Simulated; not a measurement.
# Be2H2 (singlet): correlated methods under varied settings at angle Be2–Be1–H3 = 119.9°

What do other methods and options give for Be2H2 (singlet) at this geometry, and how long do they take?

Computed with an electronic-structure code, Gaussian basis. Level: the settings change from run to run.

22 further runs of the same task are left out: 12 for a known fault of the program, 4 that didn't finish, 6 set aside as unsound or not needed.

### 1 The geometry

The geometry derives from a PBE0/def2-TZVP stationary point (not a proven minimum). One angle is set to the value named; bond lengths are kept.

4 atoms, charge 0, spin multiplicity 1.

Atoms are counted from 1 here; the program's logs count them from 0.

Bond lengths: Be1–H3 1.348 Å, Be2–H4 1.348 Å.

### 2 CCSDT on RHF/6-31G

The input, in.yaml:

```yaml
crystal:
  periodic: [false, false, false]
  atoms:
    - {symbol: Be, position_ang: [-0.595037, 0.000000, 0.911231]}
    - {symbol: Be, position_ang: [0.459283, 0.000000, -0.911231]}
    - {symbol: H, position_ang: [0.079740, 0.000000, 2.077628]}
    - {symbol: H, position_ang: [1.134061, 0.000000, -2.077628]}
basis:
  gaussian: {orbitals: 6-31G}
magnetization: {spin_polarized: false}
correlation: {method: ccsdt, electrons: outside_noble_gas}
scf: {lower_state_search: full}
```

Run with:

```
dft run in.yaml --threads 1 --pin off --events-out ev --progress --plain --max-ram 2393MiB
```

Output, cut to the lines that bear on the results:

```text
Functional definition: HF
  name "HF"
  cite "Fock, Z. Phys. 61, 126 (1930) doi:10.1007/BF01340294"
  parent pbe
[...]
497 factors; integrals over basis functions are off by at most 1.6e-7 eV
[...]
mean field -825.65914241 eV, -30.3424138316 hartree, gradient 2.2e-6 eV, S^2 0.000000; 0 other end points of the search recorded, 0 dependent functions left out
2 core orbitals not correlated: weight in the atoms' cores, before any rotation towards them, 1.000 or more for the frozen orbitals, at most 0.000 for the correlated occupied ones
reference -825.65914241 eV, -30.3424138316 hartree; 3, 3 occupied and 17, 17 virtual orbitals, 497 factors
second order -1.28909890 eV of doubles, -0.00000000 eV of singles
cycle   1  -1.64853377 eV  change   -3.6e-1 eV  update   6.0e-2
[...]
cycle  15  -1.89390248 eV  change    6.3e-7 eV  update   3.7e-7
Total energy: -827.55304489 eV, -30.4120134642 hartree
```

Wall time 0.3 s (1 thread of INTEL XEON PLATINUM 8581C at 2.10GHz, shared host).

From the report: correlation -1.8939 eV; T1 0.015; largest double amplitude 0.07.

### 3 HF/def2-mTZVP

Edit in.yaml of step 2 so:

```diff
@@ -8,5 +8,5 @@
 basis:
-  gaussian: {orbitals: 6-31G}
-magnetization: {spin_polarized: false}
-correlation: {method: ccsdt, electrons: outside_noble_gas}
-scf: {lower_state_search: full}
+  gaussian: {orbitals: def2-mTZVP}
+magnetization: {spin_polarized: true, initial_magnetization: 0}
+hamiltonian: {xc: hf}
+output: {forces: true, orbitals: {seedname: orbitals}}
```

Launched as before.

Output, cut to the lines that bear on the results:

```text
Functional definition: HF
  name "HF"
  cite "Fock, Z. Phys. 61, 126 (1930) doi:10.1007/BF01340294"
  parent pbe
[...]
366 factors; integrals over basis functions are off by at most 1.3e-4 eV
[...]
mean field -825.85187706 eV, -30.3494966995 hartree, gradient 1.5e-5 eV, S^2 0.000000; 0 other end points of the search recorded, 0 dependent functions left out
[...]
reference -825.85187706 eV, -30.3494966995 hartree; 5, 5 occupied and 23, 23 virtual orbitals, 366 factors
Total energy: -825.85187706 eV, -30.3494966995 hartree
Atom 0 at    -0.595037     0.000000     0.911231 Å, force     1.443200    -0.000000    -0.273613 eV/Å
Atom 1 at     0.459283     0.000000    -0.911231 Å, force    -0.892454    -0.000000    -0.540695 eV/Å
Atom 2 at     0.079740     0.000000     2.077628 Å, force    -0.784324     0.000000     0.781977 eV/Å
Atom 3 at     1.134061     0.000000    -2.077628 Å, force     0.233577     0.000000     0.032330 eV/Å
Dipole moment:    -0.370454    -0.000000     0.110323 e Å
```

It took 0.18 s on 1 thread of INTEL XEON PLATINUM 8581C at 2.10GHz, shared host.

From the report: ⟨S²⟩ of the determinant 0.000 (pure singlet: 0.00).

### 4 BCCD on RHF/6-31G*

Edit in.yaml of step 3 so:

```diff
@@ -8,5 +8,7 @@
 basis:
-  gaussian: {orbitals: def2-mTZVP}
-magnetization: {spin_polarized: true, initial_magnetization: 0}
-hamiltonian: {xc: hf}
-output: {forces: true, orbitals: {seedname: orbitals}}
+  gaussian: {orbitals: "6-31G*"}
+magnetization: {spin_polarized: false}
+hamiltonian: {pseudopotentials: {relativity: scalar}}
+correlation: {method: bccd, electrons: valence}
+scf: {lower_state_search: off}
+output: {forces: true}
```

The command is unchanged.

Output, cut to the lines that bear on the results:

```text
Functional definition: HF
  name "HF"
  cite "Fock, Z. Phys. 61, 126 (1930) doi:10.1007/BF01340294"
  parent pbe
[...]
345 factors; integrals over basis functions are off by at most 9.6e-4 eV
[...]
mean field -826.02613800 eV, -30.3559006709 hartree, gradient 4.5e-6 eV, S^2 0.000000; 0 other end points of the search recorded, 0 dependent functions left out
reference -826.02613800 eV, -30.3559006709 hartree; 5, 5 occupied and 29, 29 virtual orbitals, 345 factors
second order -1.98490080 eV of doubles, -0.00000000 eV of singles
cycle   1  -2.41993034 eV  change   -4.4e-1 eV  update   6.0e-2
[...]
cycle  12  -2.63043368 eV  change   -2.0e-6 eV  update   1.6e-6
[...]
Total energy: -828.65657168 eV, -30.4525673258 hartree
Relativity: scalar
Atom 0 at    -0.595037     0.000000     0.911231 Å, force     1.533007     0.000000    -0.422097 eV/Å
Atom 1 at     0.459283     0.000000    -0.911231 Å, force    -0.918820    -0.000000    -0.341481 eV/Å
Atom 2 at     0.079740     0.000000     2.077628 Å, force    -0.789798    -0.000000     0.694148 eV/Å
Atom 3 at     1.134061     0.000000    -2.077628 Å, force     0.175611     0.000000     0.069430 eV/Å
Dipole moment:    -0.308103    -0.000000     0.076600 e Å
Checks for a lower state left out: starts, cluster_reference, orbital_swaps, neighbouring_geometries, increment
```

Wall time 0.54 s (1 thread of INTEL XEON PLATINUM 8581C at 2.10GHz, shared host).

From the report: correlation -2.6304 eV; largest double amplitude 0.07.

### 5 CCSD on UHF/def2-TZVP

The input, in.yaml:

```yaml
crystal:
  periodic: [false, false, false]
  atoms:
    - {symbol: Be, position_ang: [-0.595037, 0.000000, 0.911231]}
    - {symbol: Be, position_ang: [0.459283, 0.000000, -0.911231]}
    - {symbol: H, position_ang: [0.079740, 0.000000, 2.077628]}
    - {symbol: H, position_ang: [1.134061, 0.000000, -2.077628]}
basis:
  gaussian: {orbitals: def2-TZVP}
magnetization: {spin_polarized: true, initial_magnetization: 0}
correlation: {method: ccsd, electrons: outside_noble_gas}
output: {forces: true}
```

The command is unchanged.

Output, cut to the lines that bear on the results:

```text
Functional definition: HF
  name "HF"
  cite "Fock, Z. Phys. 61, 126 (1930) doi:10.1007/BF01340294"
  parent pbe
[...]
410 factors; integrals over basis functions are off by at most 8.2e-4 eV
[...]
mean field -826.07296639 eV, -30.3576215825 hartree, gradient 9.8e-7 eV, S^2 0.000000; 6 other end points of the search recorded, 0 dependent functions left out
determinant -826.07296639 eV, -30.3576215825 hartree, with singles and doubles -829.05001009 eV, -30.4670259203 hartree
determinant -823.70851302 eV, -30.2707295238 hartree, with singles and doubles -826.38627977 eV, -30.3691356367 hartree
determinant -823.29767515 eV, -30.2556315106 hartree, with singles and doubles -826.24204197 eV, -30.3638349953 hartree
2 core orbitals not correlated: weight in the atoms' cores, before any rotation towards them, 1.000 or more for the frozen orbitals, at most 0.000 for the correlated occupied ones
reference -826.07296639 eV, -30.3576215825 hartree; 3, 3 occupied and 45, 45 virtual orbitals, 410 factors
second order -2.17471615 eV of doubles, -0.00000000 eV of singles
cycle   1  -2.91574825 eV  change   -1.1e-1 eV  update   1.8e-2
[...]
cycle  13  -2.92182623 eV  change   -5.4e-9 eV  update   1.4e-7
[...]
Total energy: -828.99479262 eV, -30.4649967160 hartree
Atom 0 at    -0.595037     0.000000     0.911231 Å, force     1.400415    -0.000000    -0.124027 eV/Å
Atom 1 at     0.459283     0.000000    -0.911231 Å, force    -0.746437     0.000000    -0.620379 eV/Å
Atom 2 at     0.079740     0.000000     2.077628 Å, force    -0.804501     0.000000     0.626924 eV/Å
Atom 3 at     1.134061     0.000000    -2.077628 Å, force     0.150523    -0.000000     0.117481 eV/Å
Dipole moment:    -0.339673    -0.000000     0.082306 e Å
```

Run time: 2.1 s. Hardware: 1 thread of INTEL XEON PLATINUM 8581C at 2.10GHz, shared host.

From the report: ⟨S²⟩ of the determinant 0.000 (pure singlet: 0.00); correlation -2.9218 eV; T1 0.010; largest double amplitude 0.06.

### 6 BCCD on RHF/pcseg-2

Edit in.yaml of step 5 so:

```diff
@@ -8,5 +8,5 @@
 basis:
-  gaussian: {orbitals: def2-TZVP}
-magnetization: {spin_polarized: true, initial_magnetization: 0}
-correlation: {method: ccsd, electrons: outside_noble_gas}
-output: {forces: true}
+  gaussian: {orbitals: pcseg-2}
+magnetization: {spin_polarized: false}
+correlation: {method: bccd, electrons: outside_noble_gas}
+accuracy: high
```

The command is unchanged.

Output, cut to the lines that bear on the results:

```text
Functional definition: HF
  name "HF"
  cite "Fock, Z. Phys. 61, 126 (1930) doi:10.1007/BF01340294"
  parent pbe
[...]
1035 factors; integrals over basis functions are off by at most 2.9e-9 eV
[...]
mean field -826.00671050 eV, -30.3551867233 hartree, gradient 9.5e-8 eV, S^2 0.000000; 0 other end points of the search recorded, 0 dependent functions left out
2 core orbitals not correlated: weight in the atoms' cores, before any rotation towards them, 1.000 or more for the frozen orbitals, at most 0.000 for the correlated occupied ones
reference -826.00671050 eV, -30.3551867233 hartree; 3, 3 occupied and 53, 53 virtual orbitals, 1035 factors
second order -2.33658123 eV of doubles, -0.00000000 eV of singles
cycle   1  -2.81371184 eV  change   -4.8e-1 eV  update   5.9e-2
[...]
cycle  24  -3.03291515 eV  change   1.4e-10 eV  update  3.6e-10
Total energy: -829.03962564 eV, -30.4666442991 hartree
```

Wall time 1.5 s (1 thread of INTEL XEON PLATINUM 8581C at 2.10GHz, shared host).

From the report: correlation -3.0329 eV; largest double amplitude 0.05.

### 7 CCSDT(Q)/B/6-31G

Edit in.yaml of step 6 so:

```diff
@@ -8,5 +8,6 @@
 basis:
-  gaussian: {orbitals: pcseg-2}
-magnetization: {spin_polarized: false}
-correlation: {method: bccd, electrons: outside_noble_gas}
-accuracy: high
+  gaussian: {orbitals: 6-31G}
+magnetization: {spin_polarized: true, initial_magnetization: 0}
+hamiltonian: {xc: {name: r2SCAN}}
+correlation: {method: ccsdt_q_b, electrons: outside_noble_gas, diis_vectors: 12}
+scf: {omitted_lower_state_checks: [cluster_reference]}
```

The command is unchanged.

Output, cut to the lines that bear on the results:

```text
Functional definition: r2SCAN
  name "r2SCAN"
  cite "Furness, Kaplan, Ning, Perdew & Sun, J. Phys. Chem. Lett. 11, 8208 (2020) doi:10.1021/acs.jpclett.0c02405"
  cite "Furness, Kaplan, Ning, Perdew & Sun, J. Phys. Chem. Lett. 11, 9248 (2020) doi:10.1021/acs.jpclett.0c03077"
  parent r2scan
[...]
497 factors; integrals over basis functions are off by at most 1.6e-7 eV
[...]
mean field -831.39219608 eV, -30.5530996682 hartree, gradient 2.1e-6 eV, S^2 0.000000; 4 other end points of the search recorded, 0 dependent functions left out
2 core orbitals not correlated: weight in the atoms' cores, before any rotation towards them, 1.000 or more for the frozen orbitals, at most 0.000 for the correlated occupied ones
reference -825.57819889 eV, -30.3394392121 hartree; 3, 3 occupied and 17, 17 virtual orbitals, 497 factors
second order -1.32834602 eV of doubles, -0.04116609 eV of singles
cycle   1  -1.72184406 eV  change   -3.5e-1 eV  update   5.9e-2
[...]
cycle  14  -1.95162948 eV  change    2.7e-7 eV  update   6.9e-7
perturbative correction -0.00101935 eV, -0.0000374604 hartree
Total energy: -827.53084772 eV, -30.4111977332 hartree
Checks for a lower state left out: cluster_reference
```

Run time: 1.9 s. Hardware: 1 thread of INTEL XEON PLATINUM 8581C at 2.10GHz, shared host.

From the report: ⟨S²⟩ of the determinant 0.000 (pure singlet: 0.00); correlation -1.9526 eV; T1 0.014; largest double amplitude 0.07. The orbitals are Kohn-Sham ones, so correlation energy and T1 don't compare with those on Hartree-Fock orbitals.

### 8 All runs side by side

Where basis and cores are those of an earlier FCI/6-31G run (-827.5546 eV), and the state is the same kind, the miss against it is given.

| level | correlated | functions | energy (eV) | from FCI (meV) | time |
| --- | --- | --- | --- | --- | --- |
| CCSDT on RHF/6-31G | outside noble gas | 22 | -827.5530 | 1.5 | 0.3 s |
| HF/def2-mTZVP |  | 28 | -825.8519 |  | 0.18 s |
| BCCD on RHF/6-31G* (relativity set) | valence | 34 | -828.6566 |  | 0.54 s |
| CCSD on UHF/def2-TZVP | outside noble gas | 50 | -828.9948 |  | 2.1 s |
| BCCD on RHF/pcseg-2 | outside noble gas | 58 | -829.0396 |  | 1.5 s |
| CCSDT(Q)/B/6-31G (on r2SCAN orbitals) | outside noble gas | 22 | -827.5308 | 23.7 | 1.9 s |

### 9 Summary of results

```
quantity                         value
    runs                             6
quickest         HF/def2-mTZVP, 0.18 s
 slowest  CCSD on UHF/def2-TZVP, 2.1 s
```

**Reading.** Total energies in different bases, with other cores or another treatment of relativity can't be set against each other. CCSD on UHF/def2-TZVP took 12 times as long as HF/def2-mTZVP; the jobs differ in more than the method. Among the correlated runs with a miss given, it spans +2 to +24 meV. Cores frozen from Kohn-Sham orbitals shift the total energy.

Hardware used for the timed runs behind this: one thread of Intel Xeon Platinum 8581C. The machines were shared with other jobs. The program was a development build.
